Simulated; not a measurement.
# IrRh4: from a guess to a relaxed structure

Where does this trial cell of IrRh4 go when cell and atoms are let free?

Program: an electronic-structure code. Level of theory: DFT PBE, scalar-relativistic, plane waves, PAW. These are calculated values, not measurements.

1 further run of the same task is left out (it didn't finish).

## (1) The starting structure

Symmetry: P6_3/mmc, No. 194, hexagonal system. Conventional cell: a = 2.631 Å, b = 2.631 Å, c = 22.838 Å, α = 90.00°, β = 90.00°, γ = 120.00°. Ir (site symmetry -6m2) has 6 Ir at 2.63 Å and 6 Rh at 2.74 Å as nearest neighbours. Rh (site symmetry 3m) has 12 Rh at 2.63 to 2.74 Å as nearest neighbours. Rh (site symmetry 3m) is surrounded by 9 Rh at 2.63 to 2.74 Å and 3 Ir at 2.74 Å.

As a file:

```
CELL_PARAMETERS angstrom
2.63133 0.00000 0.00000
-1.31566 2.27880 0.00000
0.00000 0.00000 22.83812
ATOMIC_POSITIONS crystal
Ir 0.66667 0.33333 0.75000
Ir 0.33333 0.66667 0.25000
Rh 0.66667 0.33333 0.95000
Rh 0.66667 0.33333 0.15000
Rh 0.66667 0.33333 0.35000
Rh 0.66667 0.33333 0.55000
Rh 0.33333 0.66667 0.65000
Rh 0.33333 0.66667 0.85000
Rh 0.33333 0.66667 0.05000
Rh 0.33333 0.66667 0.45000
```


## (2) A first look at the guess

input.yaml

```yaml
crystal:
  lattice:
    - [2.6313297, 0.0, 0.0]
    - [-1.31566485, 2.27879837, 0.0]
    - [0.0, 0.0, 22.83812294]
  atoms:
    - { symbol: Ir, position: [0.66666667, 0.33333333, 0.75] }
    - { symbol: Ir, position: [0.33333333, 0.66666667, 0.25] }
    - { symbol: Rh, position: [0.66666667, 0.33333333, 0.95] }
    - { symbol: Rh, position: [0.66666667, 0.33333333, 0.15] }
    - { symbol: Rh, position: [0.66666667, 0.33333333, 0.35] }
    - { symbol: Rh, position: [0.66666667, 0.33333333, 0.55] }
    - { symbol: Rh, position: [0.33333333, 0.66666667, 0.65] }
    - { symbol: Rh, position: [0.33333333, 0.66666667, 0.85] }
    - { symbol: Rh, position: [0.33333333, 0.66666667, 0.05] }
    - { symbol: Rh, position: [0.33333333, 0.66666667, 0.45] }
basis:
  ecutwfc: 420
kpoints:
  mp_grid: { grid: [6, 6, 1] }
hamiltonian:
  xc: pbe
scf:
  occupations: { method: gaussian, width: 0.1 }
  lower_state_search: "off"
output:
  forces: true
  stress: true
  eigenvalues: true
```

Started as:

```sh
> dft run input.yaml --threads 1 --pin off --max-ram 2560MiB --backend cpu --events-out ev --progress --plain --runs-dir out
```

Log (excerpt; [...] marks lines left out):

```text
Warning: RAYON_NUM_THREADS=1 ignored (pool sized by the plan → 1); use --threads N
[...]
Pseudopotentials: kind: paw
Pseudopotential: Ir, paw, valence charge 17, recommended cutoff 420 eV (normal), Ir.paw
Pseudopotential: Rh, paw, valence charge 17, recommended cutoff 420 eV (normal), Rh.paw
Functional definition: PBE
[...]
Crystal: 10 atoms, lattice volume = 136.944 Å³
Basis set: ecut = 420 eV, 2735 PW (Γ), exchange–correlation on 36×36×320 points (8 copies of the dense FFT grid, shifted against one another)
Bands: 102, of which v1, the nominal top of the filled ones, is band 85 counted from 1 (84 counted from 0)
Symmetry: 24 space group operations
[...]
Entropy (-TS):   -0.071063 eV (-7.106 meV/atom)
Fermi energy:    23.342935 eV
[...]
--- Forces (eV/Å), atoms counted from 1 ---
  atom   1  Ir    -0.00000000     0.00000000    -0.00000000
  atom   2  Ir     0.00000000    -0.00000000     0.00000000
  atom   3  Rh    -0.00000000     0.00000000     0.15393041
  atom   4  Rh    -0.00000000     0.00000000     0.06104152
  atom   5  Rh     0.00000000     0.00000000    -0.06104152
  atom   6  Rh     0.00000000     0.00000000    -0.15393041
  atom   7  Rh     0.00000000     0.00000000     0.06104152
  atom   8  Rh     0.00000000     0.00000000    -0.06104152
[...]
--- Stress (GPa, compression-positive) ---
       23.238956       0.000000      -0.000000
        0.000000      23.238956       0.000000
       -0.000000       0.000000      -7.118442
  P = ⅓ Tr σ = 13.1198 GPa (131.198 kbar)
--- Band table (eV; the first three rows and the last of 7) ---
[...]
```

It took 7.2 s on 1 thread of Intel Xeon Platinum 8259CL at 2.50GHz (Skylake/Cascade Lake), shared host; peak memory 0.5 GiB.

Read-out: pressure 13.1 GPa, largest force 0.15 eV/Å, gap on this mesh none (metal). A guess like this is first relaxed loosely on the coarse mesh.

(Part 1 of 4 ends here.)
